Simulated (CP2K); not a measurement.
# CrAuS2 (R3m) in CP2K: single point with PBEsol

Aim: the single point of CrAuS2 with PBEsol.

Program: CP2K 2026.2. These are calculated values, not measurements. Logs are shortened: lines on timing, memory, paths and dates and some standing lists are left out, and cuts for length are marked.

## 1. The crystal as given

The structure is trigonal, space group R3m (No. 160). Conventional cell: a = 3.482 Å, b = 3.482 Å, c = 21.463 Å, α = 90.00°, β = 90.00°, γ = 120.00°. Around Au (site symmetry 3m) lie 2 S at 2.31 Å. Cr (site symmetry 3m) has 6 S at 2.37 to 2.38 Å as nearest neighbours. S (site symmetry 3m) is surrounded by 1 Au at 2.31 Å and 3 Cr at 2.37 Å. S (site symmetry 3m) is surrounded by 1 Au at 2.31 Å and 3 Cr at 2.38 Å.

## 2. Single point, PBEsol, collinear spin, antiferromagnetic start

The input, craus2_scf.inp:

```
&GLOBAL
  PROJECT craus2_scf
  RUN_TYPE ENERGY_FORCE
  PRINT_LEVEL LOW
&END GLOBAL
&FORCE_EVAL
  METHOD QS
  STRESS_TENSOR ANALYTICAL
  &DFT
    BASIS_SET_FILE_NAME BASIS_MOLOPT_UCL
    BASIS_SET_FILE_NAME BASIS_MOLOPT_UZH
    POTENTIAL_FILE_NAME GTH_POTENTIALS
    UKS T
    MULTIPLICITY 1
    &MGRID
      CUTOFF 500
      REL_CUTOFF 60
      NGRIDS 4
    &END MGRID
    &QS
      METHOD GPW
      EPS_DEFAULT 1.0E-10
    &END QS
    &KPOINTS
      SCHEME MONKHORST-PACK 7 7 4
      GAMMA_CENTERED T
      SYMMETRY T
      SYMMETRY_BACKEND SPGLIB
    &END KPOINTS
    &SCF
      SCF_GUESS ATOMIC
      EPS_SCF 1.0E-6
      MAX_SCF 150
      ADDED_MOS 34 34
      CHOLESKY OFF
      EPS_EIGVAL 1.0E-7
      &DIAGONALIZATION ON
        ALGORITHM STANDARD
      &END DIAGONALIZATION
      &MIXING ON
        METHOD PULAY_MIXING
        ALPHA 0.4
        BETA 1.5
        NBUFFER 6
      &END MIXING
      &SMEAR ON
        METHOD FERMI_DIRAC
        ELECTRONIC_TEMPERATURE [K] 580.226
      &END SMEAR
    &END SCF
    &XC
      &XC_FUNCTIONAL
        &PBE
          PARAMETRIZATION PBESOL
        &END PBE
      &END XC_FUNCTIONAL
    &END XC
    &PRINT
      &KPOINTS ON
      &END KPOINTS
      &MULLIKEN ON
      &END MULLIKEN
      &MO ON
        ENERGIES T
        OCCUPATION_NUMBERS T
        &EACH
          QS_SCF 0
        &END EACH
        ADD_LAST NUMERIC
      &END MO
      &E_DENSITY_CUBE ON
        STRIDE 2
      &END E_DENSITY_CUBE
      &V_HARTREE_CUBE ON
        STRIDE 2
      &END V_HARTREE_CUBE
      &ELF_CUBE ON
        STRIDE 2
      &END ELF_CUBE
    &END PRINT
  &END DFT
  &SUBSYS
    &CELL
      A 7.4314617140 0.0000000000 0.0000000000
      B 6.6155782609 3.3853725764 0.0000000000
      C 13.2311565218 3.1887425766 5.9728477885
      PERIODIC XYZ
    &END CELL
    &COORD
      SCALED
      Au  0.1673000000 0.1673000000 0.0836500000
      Au  0.1673000000 0.1673000000 0.5836500000
      Cr1 0.6667333333 0.6667333333 0.3333666667
      Cr2 0.6667333333 0.6667333333 0.8333666666
      S   0.2747000000 0.2747000000 0.1373500000
      S   0.2747000000 0.2747000000 0.6373500000
      S   0.0597000000 0.0597000000 0.0298500000
      S   0.0597000000 0.0597000000 0.5298500000
    &END COORD
    &KIND Au
      BASIS_SET TZVP-MOLOPT-SR-GTH-q11
      POTENTIAL GTH-PBE-q11
    &END KIND
    &KIND Cr1
      ELEMENT Cr
      BASIS_SET TZVP-MOLOPT-SR-GTH-q14
      POTENTIAL GTH-PBE-q14
      MAGNETIZATION 3.0
    &END KIND
    &KIND Cr2
      ELEMENT Cr
      BASIS_SET TZVP-MOLOPT-SR-GTH-q14
      POTENTIAL GTH-PBE-q14
      MAGNETIZATION -3.0
    &END KIND
    &KIND S
      BASIS_SET TZVP-MOLOPT-PBE-GTH-q6
      POTENTIAL GTH-PBE-q6
      POTENTIAL_FILE_NAME POTENTIAL_UZH
    &END KIND
    &PRINT
      &ATOMIC_COORDINATES ON
      &END ATOMIC_COORDINATES
      &CELL ON
      &END CELL
    &END PRINT
  &END SUBSYS
  &PRINT
    &FORCES ON
    &END FORCES
    &STRESS_TENSOR ON
    &END STRESS_TENSOR
  &END PRINT
&END FORCE_EVAL
```

Potentials or basis: GTH_POTENTIALS Au GTH-PBE-q11, Cr GTH-PBE-q14; POTENTIAL_UZH S GTH-PBE-q6; TZVP-MOLOPT-SR-GTH, TZVP-MOLOPT-PBE-GTH basis.

On the command line:

```console
> OMP_NUM_THREADS=1 cp2k.psmp -i craus2_scf.inp -o craus2_scf.out
```

craus2_scf.out:

```text

 CP2K| version string:                                       CP2K version 2026.2
 CP2K| Input file name                                            craus2_scf.inp

 GLOBAL| Force Environment number                                              1
 GLOBAL| Basis set file name                                    BASIS_MOLOPT_UCL
 GLOBAL| Potential file name                                      GTH_POTENTIALS
 GLOBAL| MM Potential file name                                     MM_POTENTIAL
 GLOBAL| Coordinate file name                                      __STD_INPUT__
 GLOBAL| Method name                                                        CP2K
 GLOBAL| Project name                                                 craus2_scf
 GLOBAL| Run type                                                   ENERGY_FORCE
 GLOBAL| FFT library                                                       FFTW3
[... 8 lines left out ...]
 GLOBAL| CPU model name                                                  UNKNOWN

 CELL| Volume [angstrom^3]:                                           150.266498
 CELL| Vector a [angstrom]:       7.431     0.000     0.000   |a| =     7.431462
 CELL| Vector b [angstrom]:       6.616     3.385     0.000   |b| =     7.431462
 CELL| Vector c [angstrom]:      13.231     3.189     5.973   |c| =    14.862923
 CELL| Angle (b,c), alpha [degree]:                                    27.100070
 CELL| Angle (a,c), beta  [degree]:                                    27.100070
 CELL| Angle (a,b), gamma [degree]:                                    27.100070
 CELL| Numerically orthorhombic:                                              NO
 CELL| Periodicity                                                           XYZ

 CELL_REF| Volume [angstrom^3]:                                       150.266498
 CELL_REF| Vector a [angstrom     7.431     0.000     0.000   |a| =     7.431462
 CELL_REF| Vector b [angstrom     6.616     3.385     0.000   |b| =     7.431462
 CELL_REF| Vector c [angstrom    13.231     3.189     5.973   |c| =    14.862923
 CELL_REF| Angle (b,c), alpha [degree]:                                27.100070
 CELL_REF| Angle (a,c), beta  [degree]:                                27.100070
 CELL_REF| Angle (a,b), gamma [degree]:                                27.100070
 CELL_REF| Numerically orthorhombic:                                          NO
 CELL_REF| Periodicity                                                       XYZ
[... 9 lines left out ...]
 TOTAL NUMBERS AND MAXIMUM NUMBERS

  Total number of            - Atomic kinds:                                   4
                             - Atoms:                                          8
                             - Shell sets:                                     8
                             - Shells:                                        70
                             - Primitive Cartesian functions:                 38
                             - Cartesian basis functions:                    234
                             - Spherical basis functions:                    206

  Maximum angular momentum of- Orbital basis functions:                        3
                             - Local part of the GTH pseudopotential:          2
                             - Non-local part of the GTH pseudopotential:      4

 MODULE QUICKSTEP: ATOMIC COORDINATES IN ANGSTROM

   Atom Kind Element         X             Y             Z       Z(eff)     Mass
      1    1 Au   79      3.456856      0.833111      0.499629  11.0000 196.9666
      2    1 Au   79     10.072434      2.427482      3.486053  11.0000 196.9666
      3    2 Cr   24     13.776456      3.320161      1.991148  14.0000  51.9961
      4    3 Cr   24     20.392035      4.914533      4.977572  14.0000  51.9961
      5    4 S    16      5.676021      1.367936      0.820371   6.0000  32.0650
      6    4 S    16     12.291599      2.962307      3.806795   6.0000  32.0650
      7    4 S    16      1.233558      0.297291      0.178290   6.0000  32.0650
      8    4 S    16      7.849137      1.891662      3.164713   6.0000  32.0650

 SCF PARAMETERS         Density guess:                                    ATOMIC
                        --------------------------------------------------------
                        max_scf:                                             150
                        max_scf_history:                                       0
                        max_diis:                                              4
[... 5 lines left out ...]
                        --------------------------------------------------------
                        level_shift [a.u.]:                             0.000000
                        added MOs                                        34   34
                        --------------------------------------------------------
                        Mixing method:                              PULAY_MIXING
                                                charge density mixing in g-space
                        --------------------------------------------------------
[... 9 lines left out ...]
 *******************************************************************************
[... 74 lines left out ...]
     1 NoMix/Diag. 0.40E+00   18.2     0.53881938      -281.1459549758 -2.81E+02
     2 Pulay/Diag. 0.40E+00   25.7     0.21794113      -290.8295009910 -9.68E+00
     3 Pulay/Diag. 0.40E+00   25.8     0.03843851      -280.7823262922  1.00E+01
     4 Pulay/Diag. 0.40E+00   25.8     0.01265576      -281.0474223616 -2.65E-01
     5 Pulay/Diag. 0.40E+00   25.9     0.00153231      -280.6978338666  3.50E-01
     6 Pulay/Diag. 0.40E+00   26.1     0.00134725      -280.7121813076 -1.43E-02
     7 Pulay/Diag. 0.40E+00   26.1     0.00258795      -280.7265912361 -1.44E-02
     8 Pulay/Diag. 0.40E+00   25.9     0.00366373      -280.7242649552  2.33E-03
     9 Pulay/Diag. 0.40E+00   25.9     0.00121120      -280.6828054056  4.15E-02
    10 Pulay/Diag. 0.40E+00   25.8     0.00064998      -280.6812377345  1.57E-03
    11 Pulay/Diag. 0.40E+00   26.0     0.00042403      -280.7041665114 -2.29E-02
    12 Pulay/Diag. 0.40E+00   25.9     0.00033102      -280.7326369058 -2.85E-02
    13 Pulay/Diag. 0.40E+00   26.0     0.00021042      -280.7454594792 -1.28E-02
    14 Pulay/Diag. 0.40E+00   26.0     0.00018212      -280.7395426518  5.92E-03
    15 Pulay/Diag. 0.40E+00   25.7     0.00004346      -280.7350139103  4.53E-03
    16 Pulay/Diag. 0.40E+00   25.6     0.00001869      -280.7361505542 -1.14E-03
    17 Pulay/Diag. 0.40E+00   25.9     0.00001987      -280.7361598826 -9.33E-06
    18 Pulay/Diag. 0.40E+00   25.7     0.00001363      -280.7357699694  3.90E-04
    19 Pulay/Diag. 0.40E+00   25.6     0.00002489      -280.7359598077 -1.90E-04
    20 Pulay/Diag. 0.40E+00   25.6     0.00000901      -280.7361171496 -1.57E-04
    21 Pulay/Diag. 0.40E+00   25.5     0.00000530      -280.7359970488  1.20E-04
    22 Pulay/Diag. 0.40E+00   25.9     0.00000160      -280.7359238470  7.32E-05
    23 Pulay/Diag. 0.40E+00   25.6     0.00000079      -280.7358973735  2.65E-05

  *** SCF run converged in    23 steps ***

  Electronic density on regular grids:        -73.9999999893        0.0000000107
  Core density on regular grids:               73.9999999929       -0.0000000071
  Total charge density on r-space grids:        0.0000000036
  Total charge density g-space grids:           0.0000000036

  Overlap energy of the core charge distribution:               0.00000010577710
  Self energy of the core charge distribution:               -511.26641371846506
  Core Hamiltonian energy:                                    138.96522268713767
  Hartree energy:                                             130.78633032676365
  Exchange-correlation energy:                                -39.22103567380815
  Electronic entropic energy:                                  -0.00000110083353
  Fermi energy:                                                 0.25354849535836

  Total energy:                                              -280.73589737346282
  Total energy (extrapolated to T->0):                       -280.73589682304606

 MO| ALPHA EIGENVALUES AND OCCUPATION NUMBERS FOR K POINT 1
 MO|
 MO|  Index      Eigenvalue [a.u.]        Eigenvalue [eV]             Occupation
 MO|      1              -2.524442             -68.693550               1.000000
 MO|      2              -2.411407             -65.617710               1.000000
 MO|      3              -1.375978             -37.442268               1.000000
 MO|      4              -1.373849             -37.384320               1.000000
 MO|      5              -1.373748             -37.381597               1.000000
 MO|      6              -1.264926             -34.420385               1.000000
[... 1064 lines left out ...]
 MO|     70               0.831931              22.638005               0.000000
 MO|     71               0.850218              23.135596               0.000000
 MO| Sum:                                                              36.999981
 MO| E(Fermi):            0.253548 a.u.          6.899405 eV

 [... the levels of further k-points ...]

  Integrated spin density:                                          0.0000000000
  Integrated absolute spin density:                                 6.2539962336

 The sum of alpha and beta density is written in Cube    file format to the file:

 craus2_scf-ELECTRON_DENSITY-1_0.cube

 The spin density is written in Cube    file format to the file:

 craus2_scf-SPIN_DENSITY-1_0.cube

 !-----------------------------------------------------------------------------!
                     Mulliken Population Analysis

 #  Atom  Element  Kind  Atomic population (alpha,beta) Net charge  Spin moment
       1     Au       1         5.441528     5.441043     0.117429     0.000485
       2     Au       1         5.441043     5.441528     0.117429    -0.000485
       3     Cr       2         8.598164     5.532863    -0.131027     3.065301
       4     Cr       3         5.532863     8.598165    -0.131028    -3.065301
       5     S        4         2.967631     3.023843     0.008527    -0.056212
       6     S        4         3.023843     2.967631     0.008527     0.056212
       7     S        4         3.024866     2.970062     0.005072     0.054804
       8     S        4         2.970062     3.024866     0.005072    -0.054804
 # Total charge and spin       37.000000    37.000000     0.000000     0.000000

 !-----------------------------------------------------------------------------!

               ----- ELF is computed on the real space grid -----

 ELF is written in Cube    file format to the file:

 craus2_scf-ELF_S1-1_0.cube

 ELF is written in Cube    file format to the file:

 craus2_scf-ELF_S2-1_0.cube

 ENERGY| Total FORCE_EVAL ( QS ) energy [hartree]           -280.735930835378099

 FORCES| Atomic forces [hartree/bohr]
 FORCES|   Atom     x               y               z               |f|
 FORCES|      1 -8.95781746E-04 -2.15884057E-04 -1.00172671E-04   9.26857825E-04
 FORCES|      2 -8.95780917E-04 -2.15883815E-04 -1.00168528E-04   9.26856519E-04
 FORCES|      3  2.44945263E-03  5.90294596E-04  2.08653018E-04   2.52820133E-03
 FORCES|      4  2.44945511E-03  5.90293622E-04  2.08653727E-04   2.52820357E-03
 FORCES|      5  5.05997484E-03  1.21909406E-03  1.72144651E-03   5.48205379E-03
 FORCES|      6  5.05997486E-03  1.21910026E-03  1.72144283E-03   5.48205403E-03
 FORCES|      7 -6.86473518E-03 -1.65401997E-03 -1.86624805E-03   7.30364655E-03
 FORCES|      8 -6.86473877E-03 -1.65402117E-03 -1.86624781E-03   7.30365014E-03
 FORCES| Sum    -5.02179187E-04 -1.21026470E-04 -7.26409663E-05
 FORCES| Total atomic force                                       5.21639772E-04

 STRESS| Analytical stress tensor [bar]
 STRESS|                        x                   y                   z
 STRESS|      x        2.22895199508E+04   9.37050505907E+03   3.63536457662E+03
 STRESS|      y        9.37050505907E+03  -1.43305929907E+04   8.77357898671E+02
 STRESS|      z        3.63536457662E+03   8.77357898671E+02  -2.97039921279E+04
 STRESS| 1/3 Trace                                            -7.24835505596E+03
 STRESS| Determinant                                           1.23283178612E+13

 STRESS| Eigenvectors and eigenvalues of the analytical stress tensor [bar]
 STRESS|                        1                   2                   3
 STRESS| Eigenvalues  -2.99605689871E+04  -1.65890690178E+04   2.48045728370E+04
 STRESS|      x          -0.066522118267     -0.234317577295      0.969881477683
 STRESS|      y          -0.016119948585      0.972160103020      0.233762446415
 STRESS|      z           0.997654727368      0.000084066446      0.068447336646
```

Wall time 11 min (1 thread of Arm Neoverse V1, shared host); peak memory 2.4 GiB.

What came out:

- Free energy: -7639.2132 eV
- Pressure: -0.7 GPa
- Largest force: 0.376 eV/Å
- Band gap on the k mesh: 0.73 eV
- Net moment: 0.00 μB per cell
- Absolute moment: 6.25 μB per cell
- Site moments: Au +0.00, -0.00; Cr +3.07, -3.07; S -0.06, +0.06, +0.05, -0.05 μB
- Mulliken charges: Au +0.12; Cr -0.13; S +0.01 e

Forces on the atoms (eV/Å):
```
Au  -0.046 -0.011 -0.005
Au  -0.046 -0.011 -0.005
Cr   0.126  0.030  0.011
Cr   0.126  0.030  0.011
S    0.260  0.063  0.089
S    0.260  0.063  0.089
S   -0.353 -0.085 -0.096
S   -0.353 -0.085 -0.096
```

Levels at points of the mesh, in eV from the valence-band top:
Spin up:
| k point | band 34 | band 35 | band 36 | band 37 | band 38 | band 39 | band 40 | band 41 |
| --- | --- | --- | --- | --- | --- | --- | --- | --- |
| (0.00, 0.00, 0.00) | -0.96 | -0.72 | -0.64 | -0.64 | 0.73 | 1.37 | 1.46 | 1.91 |
| (0.00, 0.00, 0.50) | -1.42 | -1.36 | -0.69 | -0.18 | 0.93 | 1.52 | 1.63 | 2.23 |
Spin down:
```tsv
k point	band 34	band 35	band 36	band 37	band 38	band 39	band 40	band 41
(0.00, 0.00, 0.00)	-0.96	-0.72	-0.64	-0.64	0.73	1.37	1.46	1.91
(0.00, 0.00, 0.50)	-1.42	-1.36	-0.69	-0.18	0.93	1.52	1.63	2.23
```

Caveat: Mulliken charges move with the basis; the potentials were made for another functional, which shifts forces and pressure; spin-orbit coupling is left out, which moves the levels of the heavy elements; an odd mesh through Γ misses points on the zone boundary, where band edges often lie; the basis of atomic orbitals isn't converged, which shifts pressures, moduli and gaps.
